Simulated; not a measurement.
# Ionising americium step by step, Am⁷²⁺ to Am⁹⁴⁺

How much does each further electron of americium cost? Each ion is computed in its NIST ground configuration. Each value is a difference of total energies (Δ-SCF).

Method: non-relativistic Kohn-Sham, LDA (Slater exchange, Perdew-Wang correlation), spin-unpolarised, spherical densities, point nucleus. Code: a radial shooting solver on a logarithmic mesh, Libxc functionals.

**1. What is computed**

| Item | Value |
| --- | --- |
| element | americium (Z = 95) |
| charges | 72 to 94 |
| first configuration | [Ar] 3d5 |
| last configuration | 1s1 |

Outer shells as boxes (Hund's rule):

Am⁷²⁺
```
[Ar] core
3d [↑ ][↑ ][↑ ][↑ ][↑ ]
```

Am⁹⁴⁺
```
1s [↑ ]
```

**2. Am⁷²⁺, [Ar] 3d5**

Settings of this run:

```text
Z 95
configuration [Ar] 3d5 4s0 4p0
relativity non-relativistic
functional lda,pw
spin unpolarised
nucleus point
```

**3. Am⁷³⁺, [Ar] 3d4**

Settings of this run:

```text
Z 95
configuration [Ar] 3d4
relativity non-relativistic
functional lda,pw
spin unpolarised
nucleus point
```

**4. Am⁷⁴⁺, [Ar] 3d3**

Settings of this run:

```text
Z 95
configuration [Ar] 3d3 4s0 4p0
relativity non-relativistic
functional lda,pw
spin unpolarised
nucleus point
```

**5. Am⁷⁵⁺, [Ar] 3d2**

Settings of this run:

```text
Z 95
configuration [Ar] 3d2 4s0 4p0
relativity non-relativistic
functional lda,pw
spin unpolarised
nucleus point
```

**6. Am⁷⁶⁺, [Ar] 3d1**

Settings of this run:

```text
Z 95
configuration [Ar] 3d1
relativity non-relativistic
functional lda,pw
spin unpolarised
nucleus point
```

**7. Am⁷⁷⁺, [Ar]**

Settings of this run:

```text
Z 95
configuration [Ar]
relativity non-relativistic
functional lda,pw
spin unpolarised
nucleus point
```

**8. Am⁷⁸⁺, [Ne] 3s2 3p5**

Settings of this run:

```text
Z 95
configuration [Ne] 3s2 3p5
relativity non-relativistic
functional lda,pw
spin unpolarised
nucleus point
```

**9. Am⁷⁹⁺, [Ne] 3s2 3p4**

Settings of this run:

```text
Z 95
configuration [Ne] 3s2 3p4
relativity non-relativistic
functional lda,pw
spin unpolarised
nucleus point
```

**10. Am⁸⁰⁺, [Ne] 3s2 3p3**

Settings of this run:

```text
Z 95
configuration [Ne] 3s2 3p3
relativity non-relativistic
functional lda,pw
spin unpolarised
nucleus point
```

**11. Am⁸¹⁺, [Ne] 3s2 3p2**

Settings of this run:

```text
Z 95
configuration [Ne] 3s2 3p2
relativity non-relativistic
functional lda,pw
spin unpolarised
nucleus point
```

**12. Am⁸²⁺, [Ne] 3s2 3p1**

Settings of this run:

```text
Z 95
configuration [Ne] 3s2 3p1 4s0 3d0
relativity non-relativistic
functional lda,pw
spin unpolarised
nucleus point
```

**13. Am⁸³⁺, [Ne] 3s2**

Settings of this run:

```text
Z 95
configuration [Ne] 3s2
relativity non-relativistic
functional lda,pw
spin unpolarised
nucleus point
```

**14. Am⁸⁴⁺, [Ne] 3s1**

Settings of this run:

```text
Z 95
configuration [Ne] 3s1 3p0 4s0
relativity non-relativistic
functional lda,pw
spin unpolarised
nucleus point
```

**15. Am⁸⁵⁺, [Ne]**

Settings of this run:

```text
Z 95
configuration [Ne]
relativity non-relativistic
functional lda,pw
spin unpolarised
nucleus point
```

**16. Am⁸⁶⁺, [He] 2s2 2p5**

Settings of this run:

```text
Z 95
configuration [He] 2s2 2p5
relativity non-relativistic
functional lda,pw
spin unpolarised
nucleus point
```

**17. Am⁸⁷⁺, [He] 2s2 2p4**

Settings of this run:

```text
Z 95
configuration [He] 2s2 2p4
relativity non-relativistic
functional lda,pw
spin unpolarised
nucleus point
```

**18. Am⁸⁸⁺, [He] 2s2 2p3**

Settings of this run:

```text
Z 95
configuration [He] 2s2 2p3
relativity non-relativistic
functional lda,pw
spin unpolarised
nucleus point
```

**19. Am⁸⁹⁺, [He] 2s2 2p2**

Settings of this run:

```text
Z 95
configuration [He] 2s2 2p2
relativity non-relativistic
functional lda,pw
spin unpolarised
nucleus point
```

**20. Am⁹⁰⁺, [He] 2s2 2p1**

Settings of this run:

```text
Z 95
configuration [He] 2s2 2p1 3s0 3p0
relativity non-relativistic
functional lda,pw
spin unpolarised
nucleus point
```

**21. Am⁹¹⁺, [He] 2s2**

Settings of this run:

```text
Z 95
configuration [He] 2s2
relativity non-relativistic
functional lda,pw
spin unpolarised
nucleus point
```

**22. Am⁹²⁺, [He] 2s1**

Settings of this run:

```text
Z 95
configuration [He] 2s1
relativity non-relativistic
functional lda,pw
spin unpolarised
nucleus point
```

**23. Am⁹³⁺, [He]**

Settings of this run:

```text
Z 95
configuration [He]
relativity non-relativistic
functional lda,pw
spin unpolarised
nucleus point
```

**24. Am⁹⁴⁺, 1s1**

Settings of this run:

```text
Z 95
configuration 1s1
relativity non-relativistic
functional lda,pw
spin unpolarised
nucleus point
```

Q: Predict the outcome of this session. Wanted: for each run, species; configuration; Δ-SCF; −ε(HOMO); NIST; error.

As calculated:

```csv
species,configuration,Δ-SCF (eV),−ε(HOMO) (eV),NIST (eV),error (%)
Am⁷²⁺,[Ar] 3d5,8970.2,8879.0,8950 (theory),+0.2
Am⁷³⁺,[Ar] 3d4,9153.5,9061.6,9380 (theory),-2.4
Am⁷⁴⁺,[Ar] 3d3,9338.0,9245.6,9560 (theory),-2.3
Am⁷⁵⁺,[Ar] 3d2,9523.7,9430.7,9770 (theory),-2.5
Am⁷⁶⁺,[Ar] 3d1,9710.6,9617.0,9960 (theory),-2.5
Am⁷⁷⁺,[Ar],10205.8,10125.6,10490 (theory),-2.7
Am⁷⁸⁺,[Ne] 3s2 3p5,10366.4,10286.0,10650 (theory),-2.7
Am⁷⁹⁺,[Ne] 3s2 3p4,10527.4,10446.8,10830 (theory),-2.8
Am⁸⁰⁺,[Ne] 3s2 3p3,10688.5,10607.9,11000 (theory),-2.8
Am⁸¹⁺,[Ne] 3s2 3p2,10849.5,10769.0,12400 (theory),-12.5
Am⁸²⁺,[Ne] 3s2 3p1,11010.0,10929.9,12600 (theory),-12.6
Am⁸³⁺,[Ne] 3s2,11334.7,11261.3,13000 (theory),-12.8
Am⁸⁴⁺,[Ne] 3s1,11476.1,11407.3,13190 (theory),-13.0
Am⁸⁵⁺,[Ne],26583,26370,27110 (theory),-1.9
Am⁸⁶⁺,[He] 2s2 2p5,27010,26796,27550 (theory),-2.0
Am⁸⁷⁺,[He] 2s2 2p4,27437,27223,28040 (theory),-2.1
Am⁸⁸⁺,[He] 2s2 2p3,27866,27652,28500 (theory),-2.2
Am⁸⁹⁺,[He] 2s2 2p2,28293,28080,33700 (theory),-16.0
Am⁹⁰⁺,[He] 2s2 2p1,28718,28506,34300 (theory),-16.3
Am⁹¹⁺,[He] 2s2,29310,29138,35100 (theory),-16.5
Am⁹²⁺,[He] 2s1,29636,29480,35549 (theory),-16.6
Am⁹³⁺,[He],121212,120497,139770 (theory),-13.3
Am⁹⁴⁺,1s1,122538,121915,142154 (theory),-13.8
```

In words: Reference values: NIST Atomic Spectra Database (exp. measured, semi-emp. semi-empirical, theory a theoretical value adopted there). Per unit of the charge left behind, the cost jumps most at Am⁹³⁺ ([He]): from 29636 to 121212 eV. There the highest level belongs to another shell. Minus the highest eigenvalue gives 99 to 99 % of the Δ-SCF value along the ladder. Relativity is left out here, which matters for elements this heavy. Spin polarisation and multiplet splitting are left out, so open shells lie too high by an amount that depends on their filling.

Run times: 23 timed runs behind this took 0.01 to 0.05 s of wall time each (median 0.04 s), on one thread (processor not recorded).
